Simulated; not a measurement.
# RuSiH₂ (triplet): r2SCAN0, wB97M-V, B2PLYP, RPA-PBE over vertical spin and charge gaps and displaced geometries, def2-SVP

Aim: run RuSiH₂ (triplet) with these functionals over vertical spin and charge gaps and displaced geometries, and hold them against the top wave-function level at the same points.

Computed with an electronic-structure code, Gaussian basis. Level: def2-SVP, all electrons in the functionals, frozen cores in the correlation of double hybrids and RPA.

The runs, in order: r2SCAN0, wB97M-V, B2PLYP, RPA-PBE, at charge 0, triplet; charge 0, singlet; charge 0, quintet; charge 1, doublet; charge 1, quartet; displaced geometry v1; displaced geometry v2 (not every functional at every point).

21 further runs of the same task are left out: 8 that didn't finish, 13 set aside as unsound or not needed. Runs told in other sessions of the task aren't counted.

## Step 1: The geometry

The geometry is a PBE0/def2-TZVP stationary point (not a proven minimum). No spin-orbit coupling is included. Elements past krypton take def2 core potentials.

4 atoms, charge 0, spin multiplicity 3.

Atoms are counted from 1 here; the program's logs count them from 0.

Bond lengths: Ru1–Si2 2.173 Å, Si2–H3 1.502 Å, Si2–H4 1.502 Å. Angles: Ru1–Si2–H3 128.4°, Ru1–Si2–H4 128.4°, H3–Si2–H4 103.2°.

No dispersion term is added; wB97M-V holds VV10 nonlocal correlation.

The geometry shown and the zero of energy belong to the point charge 0, triplet. The yardstick, UCCSD(T), and other wave-function levels (R restricted, U unrestricted, valence and pair active spaces) come from earlier runs.

## Step 2: r2SCAN0, charge 0, triplet

in.yaml reads:

```yaml
crystal:
  periodic: [false, false, false]
  atoms:
    - {symbol: Ru, position_ang: [0.000000, 0.000000, 0.512908]}
    - {symbol: Si, position_ang: [0.000000, 0.000000, -1.659692]}
    - {symbol: H, position_ang: [0.000000, 1.176953, -2.592592]}
    - {symbol: H, position_ang: [0.000000, -1.176953, -2.592592]}
basis:
  gaussian: {orbitals: def2-SVP}
magnetization: {spin_polarized: true, initial_magnetization: 2}
hamiltonian: {xc: {name: r2SCAN0}}
```

Run with:

```console
dft run in.yaml --threads 1 --pin off --events-out ev --progress --plain --max-ram 2393MiB
```

What it wrote (excerpt; [...] marks lines left out):

```text
Functional definition: r2SCAN0
  name "r2SCAN0"
  cite "Bursch, Neugebauer, Ehlert & Grimme, J. Chem. Phys. 156, 134105 (2022) doi:10.1063/5.0086040"
  cite "Furness, Kaplan, Ning, Perdew & Sun, J. Phys. Chem. Lett. 11, 8208 (2020) doi:10.1021/acs.jpclett.0c02405"
  cite "Furness, Kaplan, Ning, Perdew & Sun, J. Phys. Chem. Lett. 11, 9248 (2020) doi:10.1021/acs.jpclett.0c03077"
  parent r2scan
[...]
602 factors; integrals over basis functions are off by at most 1.2e-3 eV
[...]
mean field -10485.89387561 eV, -385.3494923346 hartree, gradient 5.2e-6 eV, S^2 2.397053; 6 other end points of the search recorded, 0 dependent functions left out
reference -10485.89389068 eV, -385.3494928884 hartree; 17, 15 occupied and 42, 44 virtual orbitals, 602 factors
Total energy: -10485.89389068 eV, -385.3494928884 hartree
```

Run time: 22 s. Hardware: 1 thread of Arm Neoverse V2, shared host.

From the report: ⟨S²⟩ of the determinant 2.397 (pure triplet: 2.00).

## Step 3: r2SCAN0, charge 0, singlet

in.yaml, as its differences from that of step 2:

```diff
@@ -9,3 +9,3 @@
   gaussian: {orbitals: def2-SVP}
-magnetization: {spin_polarized: true, initial_magnetization: 2}
+magnetization: {spin_polarized: true, initial_magnetization: 0}
 hamiltonian: {xc: {name: r2SCAN0}}
```

The command is unchanged.

What it wrote (excerpt; [...] marks lines left out):

```text
Functional definition: r2SCAN0
  name "r2SCAN0"
  cite "Bursch, Neugebauer, Ehlert & Grimme, J. Chem. Phys. 156, 134105 (2022) doi:10.1063/5.0086040"
  cite "Furness, Kaplan, Ning, Perdew & Sun, J. Phys. Chem. Lett. 11, 8208 (2020) doi:10.1021/acs.jpclett.0c02405"
  cite "Furness, Kaplan, Ning, Perdew & Sun, J. Phys. Chem. Lett. 11, 9248 (2020) doi:10.1021/acs.jpclett.0c03077"
  parent r2scan
[...]
602 factors; integrals over basis functions are off by at most 1.2e-3 eV
[...]
mean field -10485.31458153 eV, -385.3282036696 hartree, gradient 8.1e-6 eV, S^2 1.162574; 9 other end points of the search recorded, 0 dependent functions left out
reference -10485.31459624 eV, -385.3282042102 hartree; 16, 16 occupied and 43, 43 virtual orbitals, 602 factors
Total energy: -10485.31459624 eV, -385.3282042102 hartree
```

Run time: 45 s. Hardware: 1 thread of Arm Neoverse V2, shared host.

From the report: ⟨S²⟩ of the determinant 1.163 (pure singlet: 0.00). The determinant of r2SCAN0 (⟨S²⟩ 1.16) is far from a pure spin state, so its energy mixes those of several spin states; that is harmless only where they are near-degenerate.

From charge 0, triplet: +0.579 eV.

## Step 4: r2SCAN0, charge 1, doublet

in.yaml, as its differences from that of step 3:

```diff
@@ -9,3 +9,4 @@
   gaussian: {orbitals: def2-SVP}
-magnetization: {spin_polarized: true, initial_magnetization: 0}
+total_charge: 1
+magnetization: {spin_polarized: true, initial_magnetization: 1}
 hamiltonian: {xc: {name: r2SCAN0}}
```

Launched as before.

What it wrote (excerpt; [...] marks lines left out):

```text
Functional definition: r2SCAN0
  name "r2SCAN0"
  cite "Bursch, Neugebauer, Ehlert & Grimme, J. Chem. Phys. 156, 134105 (2022) doi:10.1063/5.0086040"
  cite "Furness, Kaplan, Ning, Perdew & Sun, J. Phys. Chem. Lett. 11, 8208 (2020) doi:10.1021/acs.jpclett.0c02405"
  cite "Furness, Kaplan, Ning, Perdew & Sun, J. Phys. Chem. Lett. 11, 9248 (2020) doi:10.1021/acs.jpclett.0c03077"
  parent r2scan
[...]
602 factors; integrals over basis functions are off by at most 1.2e-3 eV
[...]
mean field -10478.29199352 eV, -385.0701283203 hartree, gradient 5.0e-6 eV, S^2 1.577900; 9 other end points of the search recorded, 0 dependent functions left out
reference -10478.29200310 eV, -385.0701286726 hartree; 16, 15 occupied and 43, 44 virtual orbitals, 602 factors
Total energy: -10478.29200310 eV, -385.0701286726 hartree
```

It took 70 s on 1 thread of Arm Neoverse V2, shared host.

From the report: ⟨S²⟩ of the determinant 1.578 (pure doublet: 0.75). The determinant of r2SCAN0 (⟨S²⟩ 1.58) is far from a pure spin state, so its energy mixes those of several spin states; that is harmless only where they are near-degenerate.

From charge 0, triplet: +7.602 eV.

## Step 5: r2SCAN0, charge 1, quartet

in.yaml, as its differences from that of step 4:

```diff
@@ -10,3 +10,3 @@
 total_charge: 1
-magnetization: {spin_polarized: true, initial_magnetization: 1}
+magnetization: {spin_polarized: true, initial_magnetization: 3}
 hamiltonian: {xc: {name: r2SCAN0}}
```

The command is unchanged.

What it wrote (excerpt; [...] marks lines left out):

```text
Functional definition: r2SCAN0
  name "r2SCAN0"
  cite "Bursch, Neugebauer, Ehlert & Grimme, J. Chem. Phys. 156, 134105 (2022) doi:10.1063/5.0086040"
  cite "Furness, Kaplan, Ning, Perdew & Sun, J. Phys. Chem. Lett. 11, 8208 (2020) doi:10.1021/acs.jpclett.0c02405"
  cite "Furness, Kaplan, Ning, Perdew & Sun, J. Phys. Chem. Lett. 11, 9248 (2020) doi:10.1021/acs.jpclett.0c03077"
  parent r2scan
[...]
602 factors; integrals over basis functions are off by at most 1.2e-3 eV
[...]
mean field -10478.95209090 eV, -385.0943864516 hartree, gradient 2.9e-6 eV, S^2 3.790791; 4 other end points of the search recorded, 0 dependent functions left out
reference -10478.95210160 eV, -385.0943868450 hartree; 17, 14 occupied and 42, 45 virtual orbitals, 602 factors
Total energy: -10478.95210160 eV, -385.0943868450 hartree
```

It took 24 s on 1 thread of Arm Neoverse V2, shared host.

From the report: ⟨S²⟩ of the determinant 3.791 (pure quartet: 3.75).

From charge 0, triplet: +6.942 eV.

## Step 6: wB97M-V, charge 0, triplet

in.yaml, as its differences from that of step 5:

```diff
@@ -9,4 +9,4 @@
   gaussian: {orbitals: def2-SVP}
-total_charge: 1
-magnetization: {spin_polarized: true, initial_magnetization: 3}
-hamiltonian: {xc: {name: r2SCAN0}}
+magnetization: {spin_polarized: true, initial_magnetization: 2}
+hamiltonian: {xc: {name: wB97M-V}}
+output: {orbitals: {seedname: orbitals}}
```

Launched as before.

What it wrote (excerpt; [...] marks lines left out):

```text
Functional definition: wB97M-V
  name "wB97M-V"
  cite "Mardirossian & Head-Gordon, J. Chem. Phys. 144, 214110 (2016) doi:10.1063/1.4952647"
  cite "Becke, J. Chem. Phys. 107, 8554 (1997) doi:10.1063/1.475007"
  cite "Vydrov & Van Voorhis, J. Chem. Phys. 133, 244103 (2010) doi:10.1063/1.3521275"
  # Of w^i u^j: cxij and so on, Table III.
[...]
  gx(w, u) = 1 - cx + cx01*u + cx10*w
[...]
602 factors; integrals over basis functions are off by at most 1.2e-3 eV
191 factors; integrals over basis functions are off by at most 1.6e-5 eV
[...]
mean field -10483.54552718 eV, -385.2631921216 hartree, gradient 1.8e-6 eV, S^2 2.181274; 8 other end points of the search recorded, 0 dependent functions left out
reference -10483.54557072 eV, -385.2631937214 hartree; 17, 15 occupied and 42, 44 virtual orbitals, 602 factors
Total energy: -10483.54557072 eV, -385.2631937214 hartree
```

It took 86 s on 1 thread of Arm Neoverse V2, shared host; peak memory 0.3 GiB.

From the report: ⟨S²⟩ of the determinant 2.181 (pure triplet: 2.00).

## Step 7: wB97M-V, charge 0, singlet

in.yaml, as its differences from that of step 6:

```diff
@@ -9,3 +9,3 @@
   gaussian: {orbitals: def2-SVP}
-magnetization: {spin_polarized: true, initial_magnetization: 2}
+magnetization: {spin_polarized: true, initial_magnetization: 0}
 hamiltonian: {xc: {name: wB97M-V}}
```

Same command.

What it wrote (excerpt; [...] marks lines left out):

```text
Functional definition: wB97M-V
  name "wB97M-V"
  cite "Mardirossian & Head-Gordon, J. Chem. Phys. 144, 214110 (2016) doi:10.1063/1.4952647"
  cite "Becke, J. Chem. Phys. 107, 8554 (1997) doi:10.1063/1.475007"
  cite "Vydrov & Van Voorhis, J. Chem. Phys. 133, 244103 (2010) doi:10.1063/1.3521275"
  # Of w^i u^j: cxij and so on, Table III.
[...]
  gx(w, u) = 1 - cx + cx01*u + cx10*w
[...]
602 factors; integrals over basis functions are off by at most 1.2e-3 eV
191 factors; integrals over basis functions are off by at most 1.6e-5 eV
[...]
mean field -10483.12721911 eV, -385.2478195835 hartree, gradient 5.4e-6 eV, S^2 0.990501; 9 other end points of the search recorded, 0 dependent functions left out
reference -10483.12726447 eV, -385.2478212505 hartree; 16, 16 occupied and 43, 43 virtual orbitals, 602 factors
Total energy: -10483.12726447 eV, -385.2478212505 hartree
```

It took 1.7 min on 1 thread of Arm Neoverse V2, shared host; peak memory 0.3 GiB.

From the report: ⟨S²⟩ of the determinant 0.991 (pure singlet: 0.00). The determinant of wB97M-V (⟨S²⟩ 0.99) is far from a pure spin state, so its energy mixes those of several spin states; that is harmless only where they are near-degenerate.

From charge 0, triplet: +0.418 eV.

## Step 8: wB97M-V, charge 0, quintet

in.yaml, as its differences from that of step 7:

```diff
@@ -9,3 +9,3 @@
   gaussian: {orbitals: def2-SVP}
-magnetization: {spin_polarized: true, initial_magnetization: 0}
+magnetization: {spin_polarized: true, initial_magnetization: 4}
 hamiltonian: {xc: {name: wB97M-V}}
```

Launched as before.

What it wrote (excerpt; [...] marks lines left out):

```text
Functional definition: wB97M-V
  name "wB97M-V"
  cite "Mardirossian & Head-Gordon, J. Chem. Phys. 144, 214110 (2016) doi:10.1063/1.4952647"
  cite "Becke, J. Chem. Phys. 107, 8554 (1997) doi:10.1063/1.475007"
  cite "Vydrov & Van Voorhis, J. Chem. Phys. 133, 244103 (2010) doi:10.1063/1.3521275"
  # Of w^i u^j: cxij and so on, Table III.
[...]
  gx(w, u) = 1 - cx + cx01*u + cx10*w
[...]
602 factors; integrals over basis functions are off by at most 1.2e-3 eV
191 factors; integrals over basis functions are off by at most 1.6e-5 eV
[...]
mean field -10482.80136441 eV, -385.2358446443 hartree, gradient 8.6e-6 eV, S^2 6.009264; 8 other end points of the search recorded, 0 dependent functions left out
reference -10482.80140541 eV, -385.2358461507 hartree; 18, 14 occupied and 41, 45 virtual orbitals, 602 factors
Total energy: -10482.80140541 eV, -385.2358461507 hartree
```

Wall time 1.8 min (1 thread of Arm Neoverse V2, shared host); peak memory 0.3 GiB.

From the report: ⟨S²⟩ of the determinant 6.009 (pure quintet: 6.00).

From charge 0, triplet: +0.744 eV.

## Step 9: wB97M-V, charge 1, doublet

in.yaml, as its differences from that of step 8:

```diff
@@ -9,3 +9,4 @@
   gaussian: {orbitals: def2-SVP}
-magnetization: {spin_polarized: true, initial_magnetization: 4}
+total_charge: 1
+magnetization: {spin_polarized: true, initial_magnetization: 1}
 hamiltonian: {xc: {name: wB97M-V}}
```

The command is unchanged.

What it wrote (excerpt; [...] marks lines left out):

```text
Functional definition: wB97M-V
  name "wB97M-V"
  cite "Mardirossian & Head-Gordon, J. Chem. Phys. 144, 214110 (2016) doi:10.1063/1.4952647"
  cite "Becke, J. Chem. Phys. 107, 8554 (1997) doi:10.1063/1.475007"
  cite "Vydrov & Van Voorhis, J. Chem. Phys. 133, 244103 (2010) doi:10.1063/1.3521275"
  # Of w^i u^j: cxij and so on, Table III.
[...]
  gx(w, u) = 1 - cx + cx01*u + cx10*w
[...]
602 factors; integrals over basis functions are off by at most 1.2e-3 eV
191 factors; integrals over basis functions are off by at most 1.6e-5 eV
[...]
mean field -10476.19995804 eV, -384.9932474345 hartree, gradient 5.6e-6 eV, S^2 1.369651; 8 other end points of the search recorded, 0 dependent functions left out
reference -10476.20000232 eV, -384.9932490618 hartree; 16, 15 occupied and 43, 44 virtual orbitals, 602 factors
Total energy: -10476.20000232 eV, -384.9932490618 hartree
```

Run time: 4.4 min. Hardware: 1 thread of Arm Neoverse V2, shared host; peak memory 0.31 GiB.

From the report: ⟨S²⟩ of the determinant 1.370 (pure doublet: 0.75). The determinant of wB97M-V (⟨S²⟩ 1.37) is far from a pure spin state, so its energy mixes those of several spin states; that is harmless only where they are near-degenerate.

From charge 0, triplet: +7.346 eV.

## Step 10: wB97M-V, charge 1, quartet

in.yaml, as its differences from that of step 9:

```diff
@@ -10,4 +10,4 @@
 total_charge: 1
-magnetization: {spin_polarized: true, initial_magnetization: 1}
+magnetization: {spin_polarized: true, initial_magnetization: 3}
 hamiltonian: {xc: {name: wB97M-V}}
-output: {orbitals: {seedname: orbitals}}
+output: {forces: true, orbitals: {seedname: orbitals}}
```

Launched as before.

What it wrote:

```text
Functional definition: wB97M-V
  name "wB97M-V"
  cite "Mardirossian & Head-Gordon, J. Chem. Phys. 144, 214110 (2016) doi:10.1063/1.4952647"
  cite "Becke, J. Chem. Phys. 107, 8554 (1997) doi:10.1063/1.475007"
  cite "Vydrov & Van Voorhis, J. Chem. Phys. 133, 244103 (2010) doi:10.1063/1.3521275"
  # Of w^i u^j: cxij and so on, Table III.
  parameter omega = 0.3/bohr
  parameter cx = 0.15
  parameter cx01 = 1.007
  parameter cx10 = 0.259
  parameter css00 = 0.443
  parameter css04 = -1.437
  parameter css10 = -4.535
  parameter css20 = -3.390
  parameter css43 = 4.278
  parameter cos00 = 1.000
  parameter cos10 = 1.358
  parameter cos20 = 2.924
  parameter cos21 = -8.812
  parameter cos60 = -1.390
  parameter cos61 = 9.142
  parameter b = 6.0
  parameter c = 0.01
  gx(w, u) = 1 - cx + cx01*u + cx10*w
  gss(w, u) = css00 + css04*u^4 + css10*w + css20*w^2 + css43*w^4*u^3
  gos(w, u) = cos00 + cos10*w + (cos20 + cos21*u)*w^2 + (cos60 + cos61*u)*w^6
  exchange = spin_sum(e_x_unif_sr(omega)*gx(b97_w, b97_u_x)) + cx*exact_x_sr(omega) + exact_x_lr(omega)
  correlation = spin_sum(e_c_pw_mod_same_spin*gss(b97_w, b97_u_same))
      + integral(e_c_pw_mod_opposite_spin*gos(b97_w_opposite, b97_u_opposite)) + vv10(b, c)
602 factors; integrals over basis functions are off by at most 1.2e-3 eV
191 factors; integrals over basis functions are off by at most 1.6e-5 eV
mean field evaluation 1: about -10451.6878 eV, gradient 6.0e1 eV
mean field evaluation 2: about -10202.7633 eV, gradient 1.7e2 eV
mean field evaluation 4: about -10475.5185 eV, gradient 8.2e0 eV
mean field evaluation 8: about -10476.2594 eV, gradient 8.6e-1 eV
mean field evaluation 16: about -10476.3114 eV, gradient 6.2e-2 eV
mean field evaluation 32: about -10476.3480 eV, gradient 5.3e-1 eV
mean field evaluation 64: about -10476.5897 eV, gradient 4.3e-1 eV
mean field -10476.64478300 eV, -385.0095944505 hartree, gradient 2.7e-8 eV, S^2 3.768334; 4 other end points of the search recorded, 0 dependent functions left out
the calculation of the forces begins
reference -10476.64482878 eV, -385.0095961328 hartree; 17, 14 occupied and 42, 45 virtual orbitals, 602 factors
Total energy: -10476.64482878 eV, -385.0095961328 hartree
Atom 0 at     0.000000     0.000000     0.512908 Å, force     0.000000     0.000000     1.667411 eV/Å
Atom 1 at     0.000000     0.000000    -1.659692 Å, force     0.000000     0.000000    -2.304605 eV/Å
Atom 2 at     0.000000     1.176953    -2.592592 Å, force    -0.000000    -0.089248     0.318597 eV/Å
Atom 3 at     0.000000    -1.176953    -2.592592 Å, force     0.000000     0.089248     0.318597 eV/Å
Dipole moment:     0.000000    -0.000000     0.054232 e Å
```

Wall time 1.7 min (1 thread of Arm Neoverse V2, shared host); peak memory 0.3 GiB.

From the report: ⟨S²⟩ of the determinant 3.768 (pure quartet: 3.75).

From charge 0, triplet: +6.901 eV.

(Continued in part 2 of 3.)
